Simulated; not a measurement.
**Bi: what the sphere radii change**

Aim: hold Bi and all else fixed and vary the sphere radii, to see how far energy and properties move.

Method: DFT, PBE, all-electron LAPW, scalar-relativistic.

**1. Starting point**

The structure is hexagonal, space group P6_3/mmc (No. 194). Conventional cell: a = 4.539 Å, b = 4.539 Å, c = 11.829 Å, α = 90.00°, β = 90.00°, γ = 120.00°.

Structure file:

```cif
data_structure
_symmetry_space_group_name_H-M 'P6_3/mmc'
_symmetry_Int_Tables_number 194
_cell_length_a 4.5390
_cell_length_b 4.5390
_cell_length_c 11.8290
_cell_angle_alpha 90.000
_cell_angle_beta 90.000
_cell_angle_gamma 120.000
_cell_volume 211.06
loop_
_atom_site_label
_atom_site_type_symbol
_atom_site_symmetry_multiplicity
_atom_site_Wyckoff_symbol
_atom_site_fract_x
_atom_site_fract_y
_atom_site_fract_z
_atom_site_occupancy
Bi1 Bi 2 c 0.33333 0.66667 0.25000 1
```

The file gives the conventional cell by its symmetry; the runs use the cell typed in the input.

The geometry is a database entry used as it stands. It may stem from high pressure or temperature, or be incomplete, so it serves as a test cell.

Atoms are numbered in the order of the input: Bi1, Bi2.

**2. With all sphere radii typed as 1.362 Å**

File input.yaml:

```yaml
crystal:
  lattice:
    - [4.5390002997, 0.0, 0.0]
    - [-2.2695001499, 3.9308895674, 0.0]
    - [0.0, 0.0, 11.829]
  atoms:
    - { symbol: Bi, position: [0.3333333333, 0.6666666667, 0.25] }
    - { symbol: Bi, position: [0.6666666667, 0.3333333333, 0.75] }
kpoints:
  mp_grid: { grid: [9, 9, 3] }
scf:
  occupations: { method: fermi_dirac, width: 0.03 }
hamiltonian:
  xc: pbe
  pseudopotentials:
    kind: all_electron
    lapw: { basis_error: 0.0005, muffin_tin_radii: { Bi: 1.362 } }
output:
  forces: true
  stress: true
  eigenvalues: true
```

Run with:

```
> dft run input.yaml --threads 1 --pin off --max-ram 2048MiB --backend cpu --events-out ev --progress --plain --runs-dir out
```

The program printed, shortened:

```text
LAPW: plane waves up to 8.977 Å⁻¹, error target 5.0e-4 eV per atom; small_component_spin mean_spin; Bi in spheres of 1.362 Å, 47 of its electrons in bands, Dirac shells []
[...]
Pseudopotentials: kind: all_electron
Pseudopotential: Bi, LAPW, valence charge 47, Koelling and Harmon's equation, gaussian nucleus
Functional definition: PBE
[...]
Crystal: 2 atoms, lattice volume = 211.057 Å³
Basis set: ecut = 307.011232414555 eV, 2577 PW (Γ), exchange–correlation at level 2
Bands: 57, of which v1, the nominal top of the filled ones, is band 47 counted from 1 (46 counted from 0)
Symmetry: 24 space group operations
Space group: P63/mmc (ITA 194), of the structure as read, at distance tolerance 6.0e-5 Å
k-points: 24 of 243
[...]
SCF iter   1: F=—  HF=-1171407.412202 eV  |F-HF|=—  |Δ(HF+E_count)|=         —  Δρ=4.75e-3  dr2=1.38e-1  ethr=1.47e-4  ⟨swp⟩=3.1  Hψ=7742  notcnv=0
[...]
SCF iter   8: F=-1171407.402633 eV  HF=-1171407.402633 eV  |F-HF|=6.54e-8  |Δ(HF+E_count)|=   1.54e-6  Δρ=3.25e-6  dr2=3.07e-8  ethr=1.51e-9  ⟨swp⟩=3.0  Hψ=4016  notcnv=0
[...]
SCF converged after 8 iterations
Free energy (F): -1171407.402633 eV
[...]
E sigma→0 (E₀):  -1171407.391564 eV
Entropy (-TS):   -0.022137 eV (-11.069 meV/atom)
Fermi energy:    1.295912 eV
[...]
--- Forces (eV/Å), atoms counted from 1 ---
  atom   1  Bi    -0.00000000    -0.00000000     0.00000000
  atom   2  Bi     0.00000000     0.00000000     0.00000000
[...]
--- Stress (GPa, compression-positive) ---
       -4.742012      -0.000000       0.000000
       -0.000000      -4.742012       0.000000
        0.000000       0.000000      -0.319051
  P = ⅓ Tr σ = -3.2677 GPa (-32.677 kbar)
--- Band table (eV; the first three rows and the last of 24) ---
[...]
```

Run time: 74 s. Hardware: 1 thread of Arm Neoverse V1, shared host; peak memory 0.57 GiB.

In short: pressure -3.27 GPa; no gap.

**3. With all sphere radii typed as 1.634 Å**

input.yaml: that of step 2 with these lines changed.

```diff
@@ -16,3 +16,3 @@
     kind: all_electron
-    lapw: { basis_error: 0.0005, muffin_tin_radii: { Bi: 1.362 } }
+    lapw: { basis_error: 0.0005, muffin_tin_radii: { Bi: 1.634 } }
 output:
```

Run with:

```
> dft run input.yaml --threads 1 --pin off --max-ram 2048MiB --backend cpu --events-out ev --progress --plain --runs-dir out
```

The program printed, shortened:

```text
LAPW: plane waves up to 7.176 Å⁻¹, error target 5.0e-4 eV per atom; small_component_spin mean_spin; Bi in spheres of 1.634 Å, 37 of its electrons in bands, Dirac shells []
[...]
[... 1 set-up line as earlier in the session ...]
Pseudopotential: Bi, LAPW, valence charge 37, Koelling and Harmon's equation, gaussian nucleus
[... 1 set-up line as earlier in the session ...]
[...]
Crystal: 2 atoms, lattice volume = 211.057 Å³
Basis set: ecut = 196.1736388710545 eV, 1335 PW (Γ), exchange–correlation at level 2
Bands: 45, of which v1, the nominal top of the filled ones, is band 37 counted from 1 (36 counted from 0)
[... 2 set-up lines as earlier in the session ...]
k-points: 24 of 243
[...]
SCF iter   1: F=—  HF=-1171407.412622 eV  |F-HF|=—  |Δ(HF+E_count)|=         —  Δρ=4.49e-3  dr2=1.16e-1  ethr=1.56e-4  ⟨swp⟩=3.0  Hψ=6662  notcnv=0
[...]
SCF iter   8: F=-1171407.402654 eV  HF=-1171407.402654 eV  |F-HF|=9.34e-8  |Δ(HF+E_count)|=   5.72e-7  Δρ=3.29e-6  dr2=4.84e-8  ethr=8.83e-10  ⟨swp⟩=3.0  Hψ=3283  notcnv=0
[...]
SCF converged after 8 iterations
Free energy (F): -1171407.402654 eV
[...]
E sigma→0 (E₀):  -1171407.391586 eV
Entropy (-TS):   -0.022136 eV (-11.068 meV/atom)
Fermi energy:    1.295915 eV
[...]
--- Forces (eV/Å), atoms counted from 1 ---
  atom   1  Bi    -0.00000000    -0.00000000     0.00000000
  atom   2  Bi     0.00000000     0.00000000     0.00000000
[...]
--- Stress (GPa, compression-positive) ---
       -4.741924      -0.000000       0.000000
       -0.000000      -4.741924       0.000000
        0.000000       0.000000      -0.318810
  P = ⅓ Tr σ = -3.2676 GPa (-32.676 kbar)
--- Band table (eV; the first three rows and the last of 24) ---
[...]
```

It took 29 s on 1 thread of Arm Neoverse V1, shared host; peak memory 0.38 GiB.

Read from it: pressure -3.27 GPa; no gap.

**4. With all sphere radii typed as 1.906 Å**

input.yaml: that of step 3 with these lines changed.

```diff
@@ -16,3 +16,3 @@
     kind: all_electron
-    lapw: { basis_error: 0.0005, muffin_tin_radii: { Bi: 1.634 } }
+    lapw: { basis_error: 0.0005, muffin_tin_radii: { Bi: 1.906 } }
 output:
```

Run with:

```
> dft run input.yaml --threads 1 --pin off --max-ram 2048MiB --backend cpu --events-out ev --progress --plain --runs-dir out
```

The program printed, shortened:

```text
LAPW: plane waves up to 5.839 Å⁻¹, error target 5.0e-4 eV per atom; small_component_spin mean_spin; Bi in spheres of 1.906 Å, 37 of its electrons in bands, Dirac shells []
[...]
[... 3 set-up lines as earlier in the session ...]
[...]
Crystal: 2 atoms, lattice volume = 211.057 Å³
Basis set: ecut = 129.89205846557593 eV, 711 PW (Γ), exchange–correlation at level 2
Bands: 45, of which v1, the nominal top of the filled ones, is band 37 counted from 1 (36 counted from 0)
[... 2 set-up lines as earlier in the session ...]
k-points: 24 of 243
[...]
SCF iter   1: F=—  HF=-1171407.412694 eV  |F-HF|=—  |Δ(HF+E_count)|=         —  Δρ=3.86e-3  dr2=7.85e-2  ethr=1.06e-4  ⟨swp⟩=3.0  Hψ=6654  notcnv=0
[...]
SCF iter   8: F=-1171407.402688 eV  HF=-1171407.402688 eV  |F-HF|=3.91e-8  |Δ(HF+E_count)|=   6.75e-7  Δρ=2.40e-6  dr2=1.94e-8  ethr=4.28e-10  ⟨swp⟩=3.0  Hψ=3298  notcnv=0
[...]
SCF converged after 8 iterations
Free energy (F): -1171407.402688 eV
[...]
E sigma→0 (E₀):  -1171407.391619 eV
Entropy (-TS):   -0.022137 eV (-11.069 meV/atom)
Fermi energy:    1.295888 eV
[...]
--- Forces (eV/Å), atoms counted from 1 ---
  atom   1  Bi    -0.00000000    -0.00000000     0.00000000
  atom   2  Bi     0.00000000     0.00000000     0.00000000
[...]
--- Stress (GPa, compression-positive) ---
       -4.741796      -0.000000       0.000000
       -0.000000      -4.741796       0.000000
        0.000000       0.000000      -0.318743
  P = ⅓ Tr σ = -3.2674 GPa (-32.674 kbar)
--- Band table (eV; the first three rows and the last of 24) ---
[...]
```

Run time: 17 s. Hardware: 1 thread of Arm Neoverse V1, shared host; peak memory 0.31 GiB.

This run gives: pressure -3.27 GPa; no gap.

**5. The sweep in one table**

| sphere radius (Å) | energy from the first row (meV/atom) | pressure (GPa) | SCF cycles, by the record's count | time |
| --- | --- | --- | --- | --- |
| all sphere radii typed as 1.362 Å | 0.00 | -3.27 | 8 | 74 s |
| all sphere radii typed as 1.634 Å | -0.01 | -3.27 | 8 | 29 s |
| all sphere radii typed as 1.906 Å | -0.03 | -3.27 | 8 | 17 s |

Energies are those extrapolated to zero smearing.

**6. Summary of results**

| quantity | value |
| --- | --- |
| largest change of energy from «all sphere radii typed as 1.362 Å» (zero smearing) | 0.0 meV/atom (all sphere radii typed as 1.906 Å) |
| pressure, in all runs (LAPW) | -3.27 GPa |

In words: Across the runs the energy spans 0.0 meV/atom. A complete basis would give the same answer for any radius, so the spread shows part of the basis error. The pressure spans under 0.01 GPa (LAPW). Spin-orbit coupling is left out, though the cell holds Bi; in elements this heavy it can shift bands and gaps by tenths of an eV.
